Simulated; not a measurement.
# AlCu3(100) (Pm-3m bulk, slab 13 Å thick): what a tunnelling microscope would see

Aim: relax AlCu3(100) (Pm-3m bulk, slab 13 Å thick), then simulate its STM images at several biases.

Program: an electronic-structure code. Level of theory: DFT PBE, scalar-relativistic, plane waves, PAW. These are calculated values, not measurements.

## (1) The structure to begin with

Symmetry: P4mm, No. 99, tetragonal system. The conventional cell has a = 3.637 Å, b = 3.637 Å, c = 29.731 Å, α = 90.00°, β = 90.00°, γ = 90.00°. Cu (site symmetry 2mm) has 6 Cu at 2.57 Å and 2 Al at 2.57 Å as nearest neighbours. Around Al (site symmetry 4mm) lie 12 Cu at 2.57 Å. Cu (site symmetry 4mm) is surrounded by 8 Cu at 2.57 Å and 4 Al at 2.57 Å. Cu (site symmetry 2mm) has 4 Al at 2.57 Å and 8 Cu at 2.57 Å as nearest neighbours. Only part of the 12 independent sites is listed.

Structure file:

```
CELL_PARAMETERS angstrom
3.63738 0.00000 0.00000
0.00000 3.63738 0.00000
0.00000 0.00000 29.73082
ATOMIC_POSITIONS crystal
Cu 0.50000 0.00000 0.28590
Cu 0.00000 0.50000 0.28590
Al 0.00000 0.00000 0.34707
Cu 0.50000 0.50000 0.34707
Cu 0.50000 0.00000 0.40824
Cu 0.00000 0.50000 0.40824
Al 0.00000 0.00000 0.46941
Cu 0.50000 0.50000 0.46941
Cu 0.50000 0.00000 0.53059
Cu 0.00000 0.50000 0.53059
Al 0.00000 0.00000 0.59176
Cu 0.50000 0.50000 0.59176
Cu 0.50000 0.00000 0.65293
Cu 0.00000 0.50000 0.65293
Al 0.00000 0.00000 0.71410
Cu 0.50000 0.50000 0.71410
```

Slab cut from the bulk at the bulk's listed lattice constants, lower half held.

## (2) Relaxing the atoms

Contents of input.yaml:

```yaml
crystal:
  lattice:
    - [3.63737667, 0.0, 0.0]
    - [0.0, 3.63737667, 0.0]
    - [0.0, 0.0, 29.7308186221]
  atoms:
    - { symbol: Cu, position: [0.5, 0.0, 0.2858986195] }
    - { symbol: Cu, position: [0.0, 0.5, 0.2858986195] }
    - { symbol: Al, position: [0.0, 0.0, 0.3470704484] }
    - { symbol: Cu, position: [0.5, 0.5, 0.3470704484] }
    - { symbol: Cu, position: [0.5, 0.0, 0.408242267] }
    - { symbol: Cu, position: [0.0, 0.5, 0.408242267] }
    - { symbol: Al, position: [0.0, 0.0, 0.4694140855] }
    - { symbol: Cu, position: [0.5, 0.5, 0.4694140855] }
    - { symbol: Cu, position: [0.5, 0.0, 0.5305859145] }
    - { symbol: Cu, position: [0.0, 0.5, 0.5305859145] }
    - { symbol: Al, position: [0.0, 0.0, 0.591757733] }
    - { symbol: Cu, position: [0.5, 0.5, 0.591757733] }
    - { symbol: Cu, position: [0.5, 0.0, 0.6529295516] }
    - { symbol: Cu, position: [0.0, 0.5, 0.6529295516] }
    - { symbol: Al, position: [0.0, 0.0, 0.7141013805] }
    - { symbol: Cu, position: [0.5, 0.5, 0.7141013805] }
basis:
  ecutwfc: 420.0
  fft_grid_basis: typed
kpoints:
  mp_grid: { grid: [7, 7, 1] }
hamiltonian:
  xc: pbe
scf:
  occupations: { method: gaussian, width: 0.1 }
output:
  forces: true
  eigenvalues: true
efield:
  axis: 3
  dipole_correction: true
  ramp_width: 0.04
relax:
  adjacent_minimum: "off"
  f_tol: 0.04
  max_steps: 40
  constraints: [{ sites: [0, 1, 2, 3, 4, 5, 6, 7] }]
```

Started as:

```sh
$ dft run input.yaml --threads 2 --pin off --max-ram 4423MiB --backend cpu --events-out ev --progress --plain --runs-dir out
```

Log:

```text
Warning: RAYON_NUM_THREADS=2 ignored (pool sized by the plan → 2); use --threads N
Engine: dft, x86_64-unknown-linux-gnu
Pseudopotentials: kind: paw
Pseudopotential: Cu, paw, valence charge 19, recommended cutoff 420 eV (normal), Cu.paw
Pseudopotential: Al, paw, valence charge 3, recommended cutoff 420 eV (normal), Al.paw
Functional definition: PBE
  parameter kappa = 0.804
  parameter beta = 0.06672455060314922
  exchange = pbe_x(kappa = kappa, mu = beta*pi^2/3)
  correlation = pbe_c(beta = beta)
Crystal: 16 atoms, lattice volume = 393.354 Å³
Basis set: ecut = 420 eV, 7651 PW (Γ), exchange–correlation on 50×50×400 points (8 copies of the dense FFT grid, shifted against one another)
Bands: 144, of which v1, the nominal top of the filled ones, is band 120 counted from 1 (119 counted from 0)
Symmetry: 8 space group operations
Space group: P4mm (ITA 99), of the structure as read, at distance tolerance 7.3e-5 Å
k-points: 10 of 49
Non-local potential: Cu, projectors of the file, l = 0: 3, l = 1: 2, l = 2: 3, l = 3: 1
Non-local potential: Al, projectors of the file, l = 0: 2, l = 1: 2, l = 2: 1
PAW form: soft (Blöchl's): semilocal exchange-correlation on the pseudo side does not see the compensation charge
PAW one-centre angular grid: Cu, 590 points (default); XC on 64 Gauss nodes
PAW one-centre angular grid: Al, 110 points (default); XC on 64 Gauss nodes
Initial density: superposition of atomic densities (neutral atoms: chi_scale 0, normalization atom), corrected by the library's trained network
Initial wavefunctions: pseudopotential atomic-orbital guess
Functional: x = pbe(κ = 0.804, μ = 0.2195149727645171), c = pbe(β = 0.06672455060314922)
SCF iter   1: F=—  HF=-81652.436549 eV  |F-HF|=—  |Δ(HF+E_count)|=         —  Δρ=3.99e-3  dr2=2.06e-1  ethr=1.77e-3  p=0.022 e·Å  D=1.00e-2 V/Å  ΔV_dip=-0.30 eV  dr2_dipole=5.63e-2  V_vac-E_F(+/−)=4.28/4.58 eV  ⟨swp⟩=8.4  Hψ=6365  notcnv=0  defer=76
efield: sawtooth ramp at fractional position 0.9800 (placed from the atoms, in the widest stretch of the axis that holds none; the zero of the levels goes with the place), width 0.0400; the density the first Hamiltonian is built on has a dipole p = 0.022 e·Å; the dipole correction subtracts the counter field D = 1.00e-2 V/Å, which shifts the + side's vacuum level by -0.30 eV against the − side's; the planar-averaged density in the ramp window peaks in size at 2.6e-5 e/Å³
preconditioner: auto → LDOS  [metal: Δε(μ)=0.022 eV  Ē_g=7.996 eV  σ=0.100 eV  W_gap=0.12  n_scr=110 (ndim 8)  ℏωp=22.5 eV  f_vac=0.470  D(μ)=4.30/eV (n_scr^D=12)  β→1.0]
SCF iter   2: F=—  HF=-81652.510636 eV  |F-HF|=—  |Δ(HF+E_count)|=   7.41e-2  Δρ=1.09e-2  dr2=2.89e-1  ethr=8.58e-5  p=0.002 e·Å  D=9.64e-4 V/Å  ΔV_dip=-0.03 eV  dr2_dipole=5.76e-3  V_vac-E_F(+/−)=4.44/4.46 eV  ⟨swp⟩=2.4  Hψ=2829  notcnv=0  defer=169
SCF iter   3: F=—  HF=-81652.479877 eV  |F-HF|=—  |Δ(HF+E_count)|=   3.08e-2  Δρ=6.75e-3  dr2=1.05e-1  ethr=8.58e-5  p=0.001 e·Å  D=6.06e-4 V/Å  ΔV_dip=-0.02 eV  dr2_dipole=1.61e-8  V_vac-E_F(+/−)=4.48/4.50 eV  ⟨swp⟩=2.0  Hψ=2542  notcnv=0  defer=169
SCF iter   4: F=—  HF=-81652.456065 eV  |F-HF|=—  |Δ(HF+E_count)|=   2.38e-2  Δρ=1.29e-3  dr2=4.08e-3  ethr=4.38e-5  p=0.001 e·Å  D=5.80e-4 V/Å  ΔV_dip=-0.02 eV  dr2_dipole=4.82e-5  V_vac-E_F(+/−)=4.47/4.49 eV  ⟨swp⟩=2.0  Hψ=2276  notcnv=0  defer=120
SCF iter   5: F=—  HF=-81652.454505 eV  |F-HF|=—  |Δ(HF+E_count)|=   1.56e-3  Δρ=5.85e-4  dr2=1.16e-3  ethr=1.70e-6  p=-0.000 e·Å  D=-2.03e-5 V/Å  ΔV_dip=0.00 eV  dr2_dipole=2.54e-4  V_vac-E_F(+/−)=4.48/4.48 eV  ⟨swp⟩=2.9  Hψ=2526  notcnv=0  defer=120
SCF iter   6: F=—  HF=-81652.454362 eV  |F-HF|=—  |Δ(HF+E_count)|=   1.43e-4  Δρ=1.02e-4  dr2=7.55e-5  ethr=4.81e-7  p=-0.001 e·Å  D=-2.33e-4 V/Å  ΔV_dip=0.01 eV  dr2_dipole=2.06e-5  V_vac-E_F(+/−)=4.48/4.47 eV  ⟨swp⟩=2.0  Hψ=1863  notcnv=0  defer=120
SCF iter   7: F=-81652.454346 eV  HF=-81652.454373 eV  |F-HF|=2.74e-5  |Δ(HF+E_count)|=   1.08e-5  Δρ=9.64e-5  dr2=2.41e-5  ethr=1.67e-8  p=-0.001 e·Å  D=-6.43e-4 V/Å  ΔV_dip=0.02 eV  dr2_dipole=1.64e-6  V_vac-E_F(+/−)=4.49/4.47 eV  ⟨swp⟩=17.2  Hψ=8288  notcnv=0
SCF 1 converged in 7 iterations: F = -81652.454346 eV  dr2 = 2.41e-5
relax step   1: F+E_penalty+E_count = -81652.45434564 eV  Δ(F+E_penalty+E_count) = +0.000e0 eV  max|allowed force component| = 2.831e-1 eV/Å  Δτ_max = 0.0000 Å  (7 SCF iters, dr2 threshold 4.00e-5 eV, accepted)
[... 15 lines left out ...]
relax step   2: F+E_penalty+E_count = -81652.48816202 eV  Δ(F+E_penalty+E_count) = -3.382e-2 eV  max|allowed force component| = 1.621e-1 eV/Å  Δτ_max = 0.0987 Å  (8 SCF iters, dr2 threshold 5.01e-6 eV, accepted)
[... 12 lines left out ...]
relax step   3: F+E_penalty+E_count = -81652.50300005 eV  Δ(F+E_penalty+E_count) = -1.484e-2 eV  max|allowed force component| = 5.180e-3 eV/Å  Δτ_max = 0.1272 Å  (9 SCF iters, dr2 threshold 1.64e-6 eV, accepted)
[... 8 lines left out ...]
relax step   4: F+E_penalty+E_count = -81652.50300119 eV  Δ(F+E_penalty+E_count) = -1.145e-6 eV  max|allowed force component| = 5.205e-3 eV/Å  Δτ_max = 0.0000 Å  (4 SCF iters, accepted)
SCF converged after 4 iterations
Free energy (F): -81652.503001 eV
Harris-Foulkes:  -81652.503001 eV  (|F-HF|=3.35e-8)
Internal energy: -81652.487240 eV  (E = F + TS)
E sigma→0 (E₀):  -81652.495121 eV
Entropy (-TS):   -0.015761 eV (-0.985 meV/atom)
Fermi energy:    5.367618 eV
Dipole field:    D = -0.000645 V/Å  (p = -0.001403 e·Å, saw-weighted, corrected)
Work function:   Φ+ = 4.4502 eV   Φ− = 4.4310 eV
Levels:          The Fermi level and band energies are counted from a zero that moves with the ramp; work functions are not
--- Per-component energies (eV) ---
  E_band       = -6996.564740
  E_kinetic    = 3693.035600
  E_local      = -556551.317590  (includes V_loc(G=0)·N_el)
  E_nonlocal   = 4710.741747
  E_hartree    = 274041.756132
  E_xc         = -1235.096499
  E_vxc        = -1504.529750  (∫ρ·V_xc dr)
  E_paw        = -21818.852964  (= ΣΔE_a)
  E_vpaw       = -5427.915970  (= ΣTr[D̂ρ^β])
  E_aug_tail   = 0.003374  (compensation charges beyond the density's cutoff)
  E_efield     = 0.000000  (sawtooth field / dipole correction)
  E_vefield    = -0.027839  (∫n·V_field dr)
  E_ewald      = 215507.242961
  E_smearing   = -0.015761  (= −TS)
  E_closure    = -0.000000  (closes the sum)
  Σ components = -81652.503001   (vs F -81652.503001, Δ=0.00e0)
--- Forces (eV/Å), atoms counted from 1 ---
  atom   1  Cu    -0.00000000     0.00000000     0.14152581
  atom   2  Cu     0.00000000     0.00000000     0.14152581
  atom   3  Al    -0.00000000     0.00000000    -0.46297758
  atom   4  Cu    -0.00000000     0.00000000    -0.15980889
  atom   5  Cu    -0.00000000     0.00000000    -0.02843906
  atom   6  Cu    -0.00000000     0.00000000    -0.02843906
  atom   7  Al    -0.00000000     0.00000000     0.23915502
  atom   8  Cu    -0.00000000     0.00000000     0.16181423
  atom   9  Cu    -0.00000000     0.00000000     0.00390194
  atom  10  Cu     0.00000000     0.00000000     0.00390194
  atom  11  Al    -0.00000000     0.00000000     0.00186382
  atom  12  Cu    -0.00000000     0.00000000    -0.00254371
  atom  13  Cu    -0.00000000     0.00000000    -0.00124495
  atom  14  Cu     0.00000000     0.00000000    -0.00124495
  atom  15  Al    -0.00000000     0.00000000    -0.00520517
  atom  16  Cu     0.00000000     0.00000000    -0.00382510
  max |Σ_I F_I| component: 3.99e-5 eV/Å
--- Band table (eV; the first three rows and the last of 10) ---
  k-point 0: bands = ["-107.8589", "-107.8503", "-107.8175", "-107.7588", "-107.7462", "-107.7215", "-107.7134", "-107.6857", "-107.6774", "-107.5568", "-107.1100", "-107.1017", "-65.2692", "-65.2643", "-65.2643", "-65.2569", "-65.2214", "-65.2214", "-65.1599", "-65.1599", "-65.1558", "-65.1558", "-65.1352", "-65.1293", "-65.1293", "-65.1255", "-65.1255", "-65.1149", "-65.1033", "-65.0920", "-65.0896", "-65.0896", "-65.0769", "-65.0499", "-65.0419", "-65.0082", "-65.0082", "-64.9905", "-64.9905", "-64.9690", "-64.9690", "-64.8184", "-64.5251", "-64.5251", "-64.4899", "-64.4814", "-64.4413", "-64.4413", "-5.1109", "-4.6277", "-3.8463", "-2.9220", "-1.5519", "-0.4555", "0.0723", "0.1596", "0.5051", "0.5861", "0.6421", "0.6786", "0.8377", "0.8377", "0.8542", "0.9449", "0.9965", "0.9965", "1.0093", "1.1252", "1.1252", "1.1335", "1.2399", "1.3112", "1.5691", "1.5691", "1.5826", "1.5916", "1.9475", "1.9475", "1.9796", "2.1004", "2.1121", "2.1578", "2.1578", "2.2265", "2.2457", "2.3030", "2.3030", "2.3494", "2.3494", "2.4454", "2.4949", "2.6349", "2.6349", "2.6351", "2.6733", "2.7947", "2.8103", "2.8740", "2.8761", "2.9047", "2.9047", "2.9496", "2.9921", "3.0724", "3.1530", "3.1530", "3.2722", "3.2978", "3.3011", "3.3413", "3.3413", "3.4023", "3.4335", "3.5451", "3.9590", "4.3707", "5.2680", "5.4745", "5.4745", "6.2238", "6.2238", "7.3209", "7.3209", "8.4976", "8.4976", "9.1476", "9.4713", "9.8040", "9.9530", "10.0164", "10.0164", "10.0861", "10.1387", "10.3007", "10.4935", "10.6487", "10.7662", "10.8228", "11.1167", "11.5725", "11.5725", "11.8114", "12.1835", "12.4463"]
[... 3 lines left out ...]
--- Relaxed structure (4 steps of the walk, 4 accepted, 0 SCFs on fresh bases) ---
  F+E_penalty+E_count = -81652.50300119 eV   max|allowed force component| = 5.205e-3 eV/Å
  atoms:
    - { symbol: Cu, position: [0.5, 0.0, 0.2858986195] }
    - { symbol: Cu, position: [0.0, 0.5, 0.2858986195] }
    - { symbol: Al, position: [0.0, 0.0, 0.34707044839999995] }
    - { symbol: Cu, position: [0.5, 0.5, 0.34707044839999995] }
    - { symbol: Cu, position: [0.5, 0.0, 0.40824226699999994] }
    - { symbol: Cu, position: [0.0, 0.5, 0.40824226699999994] }
    - { symbol: Al, position: [0.0, 0.0, 0.46941408549999997] }
    - { symbol: Cu, position: [0.5, 0.5, 0.46941408549999997] }
    - { symbol: Cu, position: [0.5, 0.0, 0.5326472714500937] }
    - { symbol: Cu, position: [9.26595650781931e-35, 0.5, 0.5326472714500937] }
    - { symbol: Al, position: [1.4560788798001772e-34, 0.0, 0.595886853627556] }
    - { symbol: Cu, position: [0.5, 0.5, 0.5955087926733402] }
    - { symbol: Cu, position: [0.5, 0.0, 0.6584315074070589] }
    - { symbol: Cu, position: [1.9855621088184234e-34, 0.5, 0.6584315074070589] }
    - { symbol: Al, position: [1.7208204943093002e-34, 0.0, 0.7217010774537467] }
    - { symbol: Cu, position: [0.5, 0.5, 0.7200453883150244] }
```

Wall time 2.1 min (2 threads of Intel Xeon Platinum 8259CL at 2.50GHz (Skylake/Cascade Lake), shared host); peak memory 1.2 GiB.

The steps of the relaxation:

| step | energy from step 1 (eV/cell) | largest force component (eV/Å) |
| --- | --- | --- |
| 1 | 0.0000 | 0.2831 |
| 2 | -0.0338 | 0.1621 |
| 3 | -0.0487 | 0.0052 |
| 4 | -0.0487 | 0.0052 |

Step 1 is the start.

The cell repeats along c, and a dipole correction in the vacuum removes the field between the copies.

Atoms 1, 2, 3, 4, 5, 6, 7, 8 (counted from 1; the input counts from 0) are held at their places.

This gives work function 4.45 eV (top face), 4.43 eV (bottom face).

(Part 1 of 2 ends here.)
